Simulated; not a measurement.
# Ba2HN: a two-dimensional strain map

This session takes Ba2HN and sets out to strain the cell in the xy plane and along z independently.

Program: an electronic-structure code. Level of theory: DFT PBEsol, scalar-relativistic, plane waves, PAW. These are calculated values, not measurements.

### Step 1. The starting structure

The structure is trigonal, space group R-3m (No. 166). Conventional cell: a = 4.026 Å, b = 4.026 Å, c = 20.493 Å, α = 90.00°, β = 90.00°, γ = 120.00°. Around Ba (site symmetry 3m) lie 3 N at 2.77 Å and 3 H at 3.01 Å. Around H (site symmetry -3m) lie 6 Ba at 3.01 Å. Around N (site symmetry -3m) lie 6 Ba at 2.77 Å.

Coordinates:

```xyz
4
Lattice="2.0130 1.1622 6.8310 -2.0130 1.1622 6.8310 0.0000 -2.3244 6.8310" Properties=species:S:1:pos:R:3 pbc="T T T"
Ba    0.0000    0.0000    4.9191
Ba    0.0000    0.0000   15.5739
H     0.0000    0.0000    0.0000
N     0.0000    0.0000   10.2465
```

The structure comes from the Crystallography Open Database.

### Step 2. Quick check of gap, pressure and forces

Contents of input.yaml:

```yaml
crystal:
  lattice:
    - [2.0130003733, 1.1622063074, 6.831]
    - [-2.0130003733, 1.1622063074, 6.831]
    - [0.0, -2.3244126148, 6.831]
  atoms:
    - { symbol: Ba, position: [0.24004, 0.24004, 0.24004] }
    - { symbol: Ba, position: [0.75996, 0.75996, 0.75996] }
    - { symbol: H, position: [0.0, 0.0, 0.0] }
    - { symbol: "N", position: [0.5, 0.5, 0.5] }
basis:
  ecutwfc: 420
kpoints:
  mp_grid: { grid: [6, 6, 6] }
hamiltonian:
  xc: pbesol
scf:
  occupations: { method: gaussian, width: 0.1 }
output:
  forces: true
  stress: true
  eigenvalues: true
```

Command:

```console
dft run input.yaml --threads 1 --pin off --max-ram 1228MiB --backend cpu --events-out ev --progress --plain --runs-dir out
```

Log, shortened:

```text
[...]
SCF converged after 7 iterations
Free energy (F): -12121.629707 eV
[...]
E sigma→0 (E₀):  -12121.629707 eV
Fermi energy:    8.141927 eV
[...]
--- Forces (eV/Å), atoms counted from 1 ---
  atom   1  Ba    -0.00000000    -0.00000000    -0.21640162
  atom   2  Ba     0.00000000     0.00000000     0.21640162
  atom   3  H     -0.00000000     0.00000000     0.00000000
  atom   4  N      0.00000000     0.00000000     0.00000000
[...]
--- Stress (GPa, compression-positive) ---
       -2.037213       0.000000      -0.000000
        0.000000      -2.037213      -0.000000
       -0.000000       0.000000      -1.570366
  P = ⅓ Tr σ = -1.8816 GPa (-18.816 kbar)
--- Band table (eV; the first three rows and the last of 32) ---
  k-point 0: bands = ["-19.2651", "-19.0888", "-5.7657", "-4.0390", "-4.0390", "-3.9491", "-3.9114", "-3.9114", "-2.2815", "4.7328", "6.0801", "6.9498", "6.9498", "10.7192", "10.8722", "11.1704", "11.1704"]
[...]
```

Wall time 4.4 s (1 thread of an x86-64 CPU, shared host); peak memory 0.45 GiB.

No relaxation comes first: the listed cell is the starting point.

### Step 3. The reference: the undisturbed cell on the scan's mesh

Changes to input.yaml since step 2:

```diff
@@ -13,3 +13,3 @@
 kpoints:
-  mp_grid: { grid: [6, 6, 6] }
+  mp_grid: { grid: [9, 9, 9] }
 hamiltonian:
@@ -17,3 +17,3 @@
 scf:
-  occupations: { method: gaussian, width: 0.1 }
+  occupations: { method: gaussian, width: 0.05 }
 output:
```

Command:

```console
dft run input.yaml --threads 1 --pin off --max-ram 1228MiB --backend cpu --events-out ev --progress --plain --runs-dir out
```

Log, shortened:

```text
Warning: RAYON_NUM_THREADS=1 ignored (pool sized by the plan → 1); use --threads N
[...]
Pseudopotentials: kind: paw
Pseudopotential: Ba, paw, valence charge 10, recommended cutoff 420 eV (normal), Ba.paw
Pseudopotential: H, paw, valence charge 1, recommended cutoff 420 eV (normal), H.paw
Pseudopotential: N, paw, valence charge 5, recommended cutoff 420 eV (normal), N.paw
Functional definition: PBEsol
[...]
Crystal: 4 atoms, lattice volume = 95.888 Å³
Basis set: ecut = 420 eV, 1895 PW (Γ), FFT grids on a1−a3, a2−a3, a3, exchange–correlation on 54×54×100 points (8 copies of the dense FFT grid, shifted against one another)
Bands: 17, of which v1, the nominal top of the filled ones, is band 13 counted from 1 (12 counted from 0)
Symmetry: 12 space group operations
Space group: R-3m (ITA 166), of the structure as read, at distance tolerance 4.6e-5 Å
k-points: 85 of 729
[...]
SCF iter   7: F=-12121.629720 eV  HF=-12121.629720 eV  |F-HF|=9.47e-9  |Δ(HF+E_count)|=   2.29e-7  Δρ=3.41e-6  dr2=2.30e-8  ethr=3.85e-10  ⟨swp⟩=5.7  Hψ=7007  notcnv=0
[...]
SCF converged after 7 iterations
Free energy (F): -12121.629720 eV
[...]
E sigma→0 (E₀):  -12121.629720 eV
Fermi energy:    8.151508 eV
[...]
--- Forces (eV/Å), atoms counted from 1 ---
  atom   1  Ba    -0.00000000    -0.00000000    -0.21570683
  atom   2  Ba     0.00000000     0.00000000     0.21570683
  atom   3  H      0.00000000     0.00000000     0.00000000
  atom   4  N      0.00000000     0.00000000    -0.00000000
[...]
--- Stress (GPa, compression-positive) ---
       -2.037377       0.000000      -0.000000
        0.000000      -2.037377       0.000000
       -0.000000       0.000000      -1.567641
  P = ⅓ Tr σ = -1.8808 GPa (-18.808 kbar)
--- Band table (eV; the first three rows and the last of 85) ---
  k-point 0: bands = ["-19.2651", "-19.0888", "-5.7657", "-4.0389", "-4.0389", "-3.9491", "-3.9114", "-3.9114", "-2.2816", "4.7328", "6.0800", "6.9497", "6.9497", "10.7191", "10.8722", "11.1704", "11.1704"]
[...]
```

Run time: 8.7 s. Hardware: 1 thread of an x86-64 CPU, shared host; peak memory 0.51 GiB.

The reference gives a free energy of -12121.6297 eV, pressure -1.88 GPa, largest force 0.216 eV/Å and gap on the mesh 1.08 eV.

### Step 4. Setting up a two-dimensional strain map

The cell is strained by p along both x and y and by q along z, with fractional coordinates fixed.

### Step 5. Point p = -0.050, q = -0.050

Changes to input.yaml since step 3:

```diff
@@ -2,5 +2,5 @@
   lattice:
-    - [2.0130003733, 1.1622063074, 6.831]
-    - [-2.0130003733, 1.1622063074, 6.831]
-    - [0.0, -2.3244126148, 6.831]
+    - [1.9123503546, 1.104095992, 6.48945]
+    - [-1.9123503546, 1.104095992, 6.48945]
+    - [0.0, -2.2081919841, 6.48945]
   atoms:
```

Command:

```console
dft run input.yaml --threads 1 --pin off --max-ram 1228MiB --backend cpu --events-out ev --progress --plain --runs-dir out
```

Log, shortened:

```text
Warning: RAYON_NUM_THREADS=1 ignored (pool sized by the plan → 1); use --threads N
[...]
[... 5 set-up lines as earlier in the session ...]
[...]
Crystal: 4 atoms, lattice volume = 82.212 Å³
Basis set: ecut = 420 eV, 1611 PW (Γ), FFT grids on a1−a3, a2−a3, a3, exchange–correlation on 54×54×96 points (8 copies of the dense FFT grid, shifted against one another)
Bands: 17, of which v1, the nominal top of the filled ones, is band 13 counted from 1 (12 counted from 0)
[... 1 set-up line as earlier in the session ...]
Space group: R-3m (ITA 166), of the structure as read, at distance tolerance 4.3e-5 Å
k-points: 85 of 729
[...]
SCF iter   6: F=-12121.463663 eV  HF=-12121.463663 eV  |F-HF|=4.52e-8  |Δ(HF+E_count)|=   9.71e-7  Δρ=8.73e-6  dr2=3.28e-8  ethr=3.85e-10  ⟨swp⟩=7.0  Hψ=8043  notcnv=0
[...]
SCF converged after 6 iterations
Free energy (F): -12121.463663 eV
[...]
E sigma→0 (E₀):  -12121.463663 eV
Fermi energy:    9.800105 eV
[...]
--- Forces (eV/Å), atoms counted from 1 ---
  atom   1  Ba     0.00000000    -0.00000000     0.77075082
  atom   2  Ba     0.00000000     0.00000000    -0.77075082
  atom   3  H      0.00000000     0.00000000    -0.00000000
  atom   4  N     -0.00000000     0.00000000     0.00000000
[...]
--- Stress (GPa, compression-positive) ---
        6.392916       0.000000       0.000000
        0.000000       6.392916      -0.000000
        0.000000      -0.000000       7.790841
  P = ⅓ Tr σ = 6.8589 GPa (68.589 kbar)
--- Band table (eV; the first three rows and the last of 85) ---
  k-point 0: bands = ["-17.4224", "-17.0932", "-4.5538", "-1.9481", "-1.9481", "-1.8043", "-1.7697", "-1.7697", "-0.3664", "6.5725", "7.4485", "8.2354", "8.2354", "12.5953", "12.7357", "12.9781", "12.9781"]
[...]
```

Run time: 7.5 s. Hardware: 1 thread of an x86-64 CPU, shared host; peak memory 0.49 GiB.

### Step 6. p = -0.050, q = 0.000

Changes to input.yaml since step 5:

```diff
@@ -2,5 +2,5 @@
   lattice:
-    - [1.9123503546, 1.104095992, 6.48945]
-    - [-1.9123503546, 1.104095992, 6.48945]
-    - [0.0, -2.2081919841, 6.48945]
+    - [1.9123503546, 1.104095992, 6.831]
+    - [-1.9123503546, 1.104095992, 6.831]
+    - [0.0, -2.2081919841, 6.831]
   atoms:
```

Command:

```console
dft run input.yaml --threads 1 --pin off --max-ram 1228MiB --backend cpu --events-out ev --progress --plain --runs-dir out
```

Log, shortened:

```text
[...]
SCF converged after 7 iterations
Free energy (F): -12121.594605 eV
[...]
E sigma→0 (E₀):  -12121.594605 eV
Fermi energy:    9.186627 eV
[...]
--- Forces (eV/Å), atoms counted from 1 ---
  atom   1  Ba     0.00000000    -0.00000000     0.16914097
  atom   2  Ba     0.00000000     0.00000000    -0.16914097
  atom   3  H     -0.00000000     0.00000000    -0.00000000
  atom   4  N      0.00000000     0.00000000     0.00000000
[...]
--- Stress (GPa, compression-positive) ---
        3.642152       0.000000       0.000000
        0.000000       3.642152       0.000000
        0.000000       0.000000       1.914119
  P = ⅓ Tr σ = 3.0661 GPa (30.661 kbar)
--- Band table (eV; the first three rows and the last of 85) ---
  k-point 0: bands = ["-18.0636", "-17.8358", "-4.9779", "-2.6173", "-2.6037", "-2.6037", "-2.4851", "-2.4851", "-0.9309", "5.9021", "7.0009", "7.9124", "7.9124", "11.6599", "11.8694", "12.5135", "12.5135"]
[...]
```

Wall time 11 s (1 thread of an x86-64 CPU, shared host); peak memory 0.49 GiB.

### Step 7. Point p = -0.050, q = 0.050

Changes to input.yaml since step 6:

```diff
@@ -2,5 +2,5 @@
   lattice:
-    - [1.9123503546, 1.104095992, 6.831]
-    - [-1.9123503546, 1.104095992, 6.831]
-    - [0.0, -2.2081919841, 6.831]
+    - [1.9123503546, 1.104095992, 7.17255]
+    - [-1.9123503546, 1.104095992, 7.17255]
+    - [0.0, -2.2081919841, 7.17255]
   atoms:
```

Command:

```console
dft run input.yaml --threads 1 --pin off --max-ram 1228MiB --backend cpu --events-out ev --progress --plain --runs-dir out
```

Log, shortened:

```text
[...]
SCF converged after 7 iterations
Free energy (F): -12121.568932 eV
[...]
E sigma→0 (E₀):  -12121.568932 eV
Fermi energy:    8.650290 eV
[...]
--- Forces (eV/Å), atoms counted from 1 ---
  atom   1  Ba     0.00000000     0.00000000    -0.43299219
  atom   2  Ba     0.00000000    -0.00000000     0.43299219
  atom   3  H     -0.00000000     0.00000000     0.00000000
  atom   4  N      0.00000000     0.00000000     0.00000000
[...]
--- Stress (GPa, compression-positive) ---
        1.809024       0.000000       0.000000
        0.000000       1.809024       0.000000
        0.000000       0.000000      -3.760008
  P = ⅓ Tr σ = -0.0473 GPa (-0.473 kbar)
--- Band table (eV; the first three rows and the last of 85) ---
  k-point 0: bands = ["-18.6896", "-18.5337", "-5.3642", "-3.3670", "-3.2413", "-3.2413", "-3.1634", "-3.1634", "-1.4668", "5.2994", "6.5836", "7.6426", "7.6426", "10.6905", "11.1670", "12.0202", "12.0202"]
[...]
```

It took 10 s on 1 thread of an x86-64 CPU, shared host; peak memory 0.51 GiB.

### Step 8. At p = 0.000, q = -0.050

Changes to input.yaml since step 7:

```diff
@@ -2,5 +2,5 @@
   lattice:
-    - [1.9123503546, 1.104095992, 7.17255]
-    - [-1.9123503546, 1.104095992, 7.17255]
-    - [0.0, -2.2081919841, 7.17255]
+    - [2.0130003733, 1.1622063074, 6.48945]
+    - [-2.0130003733, 1.1622063074, 6.48945]
+    - [0.0, -2.3244126148, 6.48945]
   atoms:
```

Command:

```console
dft run input.yaml --threads 1 --pin off --max-ram 1228MiB --backend cpu --events-out ev --progress --plain --runs-dir out
```

Log, shortened:

```text
[...]
SCF converged after 6 iterations
Free energy (F): -12121.615266 eV
[...]
E sigma→0 (E₀):  -12121.615266 eV
Fermi energy:    8.693067 eV
[...]
--- Forces (eV/Å), atoms counted from 1 ---
  atom   1  Ba     0.00000000     0.00000000     0.27071720
  atom   2  Ba     0.00000000    -0.00000000    -0.27071720
  atom   3  H     -0.00000000     0.00000000     0.00000000
  atom   4  N     -0.00000000     0.00000000    -0.00000000
[...]
--- Stress (GPa, compression-positive) ---
       -0.450128       0.000000       0.000000
        0.000000      -0.450128       0.000000
        0.000000       0.000000       2.527535
  P = ⅓ Tr σ = 0.5424 GPa (5.424 kbar)
--- Band table (eV; the first three rows and the last of 85) ---
  k-point 0: bands = ["-18.6750", "-18.4212", "-5.3639", "-3.4472", "-3.4472", "-3.2584", "-3.2584", "-3.2335", "-1.7802", "5.3246", "6.4994", "7.2542", "7.2542", "11.3736", "11.5471", "11.5471", "11.9087"]
[...]
```

Run time: 9.4 s. Hardware: 1 thread of an x86-64 CPU, shared host; peak memory 0.5 GiB.

### Step 9. Point p = 0.000, q = 0.050

Changes to input.yaml since step 8:

```diff
@@ -2,5 +2,5 @@
   lattice:
-    - [2.0130003733, 1.1622063074, 6.48945]
-    - [-2.0130003733, 1.1622063074, 6.48945]
-    - [0.0, -2.3244126148, 6.48945]
+    - [2.0130003733, 1.1622063074, 7.17255]
+    - [-2.0130003733, 1.1622063074, 7.17255]
+    - [0.0, -2.3244126148, 7.17255]
   atoms:
```

Command:

```console
dft run input.yaml --threads 1 --pin off --max-ram 1228MiB --backend cpu --events-out ev --progress --plain --runs-dir out
```

Log, shortened:

```text
Warning: RAYON_NUM_THREADS=1 ignored (pool sized by the plan → 1); use --threads N
[...]
[... 5 set-up lines as earlier in the session ...]
[...]
Crystal: 4 atoms, lattice volume = 100.682 Å³
Basis set: ecut = 420 eV, 1991 PW (Γ), FFT grids on a1−a3, a2−a3, a3, exchange–correlation on 54×54×108 points (8 copies of the dense FFT grid, shifted against one another)
Bands: 17, of which v1, the nominal top of the filled ones, is band 13 counted from 1 (12 counted from 0)
[... 1 set-up line as earlier in the session ...]
Space group: R-3m (ITA 166), of the structure as read, at distance tolerance 4.7e-5 Å
k-points: 85 of 729
[...]
SCF iter   7: F=-12121.522282 eV  HF=-12121.522282 eV  |F-HF|=8.81e-9  |Δ(HF+E_count)|=   1.79e-7  Δρ=3.54e-6  dr2=2.36e-8  ethr=3.85e-10  ⟨swp⟩=6.4  Hψ=7210  notcnv=0
[...]
SCF converged after 7 iterations
Free energy (F): -12121.522282 eV
[...]
E sigma→0 (E₀):  -12121.522282 eV
Fermi energy:    7.683765 eV
[...]
--- Forces (eV/Å), atoms counted from 1 ---
  atom   1  Ba     0.00000000     0.00000000    -0.69900777
  atom   2  Ba     0.00000000    -0.00000000     0.69900777
  atom   3  H     -0.00000000     0.00000000     0.00000000
  atom   4  N     -0.00000000     0.00000000     0.00000000
[...]
--- Stress (GPa, compression-positive) ---
       -2.987941       0.000000       0.000000
        0.000000      -2.987941       0.000000
        0.000000       0.000000      -5.583736
  P = ⅓ Tr σ = -3.8532 GPa (-38.532 kbar)
--- Band table (eV; the first three rows and the last of 85) ---
  k-point 0: bands = ["-19.8381", "-19.7169", "-6.1373", "-4.6144", "-4.6144", "-4.6123", "-4.5291", "-4.5291", "-2.7512", "4.2029", "5.6893", "6.6928", "6.6928", "9.9225", "10.0835", "10.7703", "10.7703"]
[...]
```

Run time: 10 s. Hardware: 1 thread of an x86-64 CPU, shared host; peak memory 0.51 GiB.

### Step 10. At p = 0.050, q = -0.050

Changes to input.yaml since step 9:

```diff
@@ -2,5 +2,5 @@
   lattice:
-    - [2.0130003733, 1.1622063074, 7.17255]
-    - [-2.0130003733, 1.1622063074, 7.17255]
-    - [0.0, -2.3244126148, 7.17255]
+    - [2.113650392, 1.2203166228, 6.48945]
+    - [-2.113650392, 1.2203166228, 6.48945]
+    - [0.0, -2.4406332455, 6.48945]
   atoms:
```

Command:

```console
dft run input.yaml --threads 1 --pin off --max-ram 1228MiB --backend cpu --events-out ev --progress --plain --runs-dir out
```

Log, shortened:

```text
[...]
SCF converged after 7 iterations
Free energy (F): -12121.442994 eV
[...]
E sigma→0 (E₀):  -12121.442994 eV
Fermi energy:    7.734135 eV
[...]
--- Forces (eV/Å), atoms counted from 1 ---
  atom   1  Ba     0.00000000    -0.00000000    -0.05779449
  atom   2  Ba     0.00000000     0.00000000     0.05779449
  atom   3  H      0.00000000     0.00000000    -0.00000000
  atom   4  N      0.00000000     0.00000000     0.00000000
[...]
--- Stress (GPa, compression-positive) ---
       -5.109611       0.000000       0.000000
        0.000000      -5.109611       0.000000
        0.000000       0.000000      -0.554562
  P = ⅓ Tr σ = -3.5913 GPa (-35.913 kbar)
--- Band table (eV; the first three rows and the last of 85) ---
  k-point 0: bands = ["-19.8550", "-19.6591", "-6.1644", "-4.7685", "-4.7685", "-4.5776", "-4.5776", "-4.5509", "-2.9639", "4.3133", "5.7168", "6.4013", "6.4013", "10.2667", "10.2667", "10.2843", "11.0965"]
[...]
```

Wall time 9.7 s (1 thread of an x86-64 CPU, shared host); peak memory 0.52 GiB.

### Step 11. At p = 0.050, q = 0.000

Changes to input.yaml since step 10:

```diff
@@ -2,5 +2,5 @@
   lattice:
-    - [2.113650392, 1.2203166228, 6.48945]
-    - [-2.113650392, 1.2203166228, 6.48945]
-    - [0.0, -2.4406332455, 6.48945]
+    - [2.113650392, 1.2203166228, 6.831]
+    - [-2.113650392, 1.2203166228, 6.831]
+    - [0.0, -2.4406332455, 6.831]
   atoms:
```

Command:

```console
dft run input.yaml --threads 1 --pin off --max-ram 1228MiB --backend cpu --events-out ev --progress --plain --runs-dir out
```

Log, shortened:

```text
Warning: RAYON_NUM_THREADS=1 ignored (pool sized by the plan → 1); use --threads N
[...]
[... 5 set-up lines as earlier in the session ...]
[...]
Crystal: 4 atoms, lattice volume = 105.716 Å³
Basis set: ecut = 420 eV, 2045 PW (Γ), FFT grids on a1−a3, a2−a3, a3, exchange–correlation on 60×60×100 points (8 copies of the dense FFT grid, shifted against one another)
Bands: 17, of which v1, the nominal top of the filled ones, is band 13 counted from 1 (12 counted from 0)
[... 2 set-up lines as earlier in the session ...]
k-points: 85 of 729
[...]
SCF iter   7: F=-12121.377811 eV  HF=-12121.377811 eV  |F-HF|=6.96e-9  |Δ(HF+E_count)|=   1.38e-7  Δρ=3.45e-6  dr2=1.66e-8  ethr=3.85e-10  ⟨swp⟩=6.8  Hψ=7328  notcnv=0
[...]
SCF converged after 7 iterations
Free energy (F): -12121.377811 eV
[...]
E sigma→0 (E₀):  -12121.377811 eV
Fermi energy:    7.253779 eV
[...]
--- Forces (eV/Å), atoms counted from 1 ---
  atom   1  Ba    -0.00000000    -0.00000000    -0.45315594
  atom   2  Ba     0.00000000     0.00000000     0.45315594
  atom   3  H     -0.00000000     0.00000000     0.00000000
  atom   4  N     -0.00000000     0.00000000     0.00000000
[...]
--- Stress (GPa, compression-positive) ---
       -5.881826       0.000000      -0.000000
        0.000000      -5.881826       0.000000
       -0.000000       0.000000      -3.413251
  P = ⅓ Tr σ = -5.0590 GPa (-50.590 kbar)
--- Band table (eV; the first three rows and the last of 85) ---
  k-point 0: bands = ["-20.3983", "-20.2616", "-6.5509", "-5.3055", "-5.3055", "-5.1852", "-5.1747", "-5.1747", "-3.4128", "3.7868", "5.3245", "6.1141", "6.1141", "9.6990", "9.9551", "9.9551", "10.1704"]
[...]
```

Wall time 9.4 s (1 thread of an x86-64 CPU, shared host); peak memory 0.53 GiB.

### Step 12. Point p = 0.050, q = 0.050

Changes to input.yaml since step 11:

```diff
@@ -2,5 +2,5 @@
   lattice:
-    - [2.113650392, 1.2203166228, 6.831]
-    - [-2.113650392, 1.2203166228, 6.831]
-    - [0.0, -2.4406332455, 6.831]
+    - [2.113650392, 1.2203166228, 7.17255]
+    - [-2.113650392, 1.2203166228, 7.17255]
+    - [0.0, -2.4406332455, 7.17255]
   atoms:
```

Command:

```console
dft run input.yaml --threads 1 --pin off --max-ram 1228MiB --backend cpu --events-out ev --progress --plain --runs-dir out
```

Log, shortened:

```text
Warning: RAYON_NUM_THREADS=1 ignored (pool sized by the plan → 1); use --threads N
[...]
[... 5 set-up lines as earlier in the session ...]
[...]
Crystal: 4 atoms, lattice volume = 111.002 Å³
Basis set: ecut = 420 eV, 2153 PW (Γ), FFT grids on a1−a3, a2−a3, a3, exchange–correlation on 60×60×108 points (8 copies of the dense FFT grid, shifted against one another)
Bands: 17, of which v1, the nominal top of the filled ones, is band 13 counted from 1 (12 counted from 0)
[... 1 set-up line as earlier in the session ...]
Space group: R-3m (ITA 166), of the structure as read, at distance tolerance 4.8e-5 Å
k-points: 85 of 729
[...]
SCF iter   7: F=-12121.217733 eV  HF=-12121.217733 eV  |F-HF|=1.07e-8  |Δ(HF+E_count)|=   2.53e-7  Δρ=3.42e-6  dr2=2.05e-8  ethr=3.85e-10  ⟨swp⟩=7.1  Hψ=7473  notcnv=0
[...]
SCF converged after 7 iterations
Free energy (F): -12121.217733 eV
[...]
E sigma→0 (E₀):  -12121.217733 eV
Fermi energy:    6.834004 eV
[...]
--- Forces (eV/Å), atoms counted from 1 ---
  atom   1  Ba     0.00000000    -0.00000000    -0.84526128
  atom   2  Ba     0.00000000     0.00000000     0.84526128
  atom   3  H      0.00000000     0.00000000     0.00000000
  atom   4  N      0.00000000     0.00000000    -0.00000000
[...]
--- Stress (GPa, compression-positive) ---
       -6.219523       0.000000       0.000000
        0.000000      -6.219523      -0.000000
        0.000000      -0.000000      -6.278189
  P = ⅓ Tr σ = -6.2391 GPa (-62.391 kbar)
--- Band table (eV; the first three rows and the last of 85) ---
  k-point 0: bands = ["-20.9231", "-20.8286", "-6.9123", "-5.8269", "-5.8269", "-5.7749", "-5.7381", "-5.7381", "-3.8273", "3.3162", "4.9589", "5.8700", "5.8700", "9.1286", "9.2342", "9.6303", "9.6303"]
[...]
```

Wall time 11 s (1 thread of an x86-64 CPU, shared host); peak memory 0.53 GiB.

### Step 13. The scan collected

Energy above the undisturbed cell in meV/atom; points alike by symmetry are filled in, and a dash was not computed:

| p \ q | -0.050 | -0.025 | 0.000 | 0.025 | 0.050 |
| --- | --- | --- | --- | --- | --- |
| -0.050 | 41.5 | – | 8.8 | – | 15.2 |
| -0.025 | – | – | – | – | – |
| 0.000 | 3.6 | – | 0.0 | – | 26.9 |
| 0.025 | – | – | – | – | – |
| 0.050 | 46.7 | – | 63.0 | – | 103.0 |

Pressure in GPa:

```
 p \ q  -0.050  -0.025  0.000  0.025  0.050
-0.050     6.9       –    3.1      –    0.0
-0.025       –       –      –      –      –
 0.000     0.5       –   -1.9      –   -3.9
 0.025       –       –      –      –      –
 0.050    -3.6       –   -5.1      –   -6.2
```

Gap on the mesh in eV:

```
 p \ q  -0.050  -0.025  0.000  0.025  0.050
-0.050    0.68       –   0.86      –   0.94
-0.025       –       –      –      –      –
 0.000    0.94       –   1.08      –   1.13
 0.025       –       –      –      –      –
 0.050    1.11       –   1.21      –   1.25
```

### Step 14. What came out

| quantity | value |
| --- | --- |
| highest point | 103.0 meV/atom at (p, q) = (0.050, 0.050) |
| lowest point away from the origin | 3.6 meV/atom at (0.000, -0.050) |

In words: The undisturbed cell is the lowest computed point. At |p| = |q| = 0.050, points where p and q have the same sign cost 72.3 meV/atom on average, those of opposite sign 30.9: stretching in the plane is cheaper with a contraction along z, the usual Poisson coupling. The gap on the mesh runs from 0.68 to 1.25 eV over the map. Spin-orbit coupling is left out, which matters for the bands of Ba.
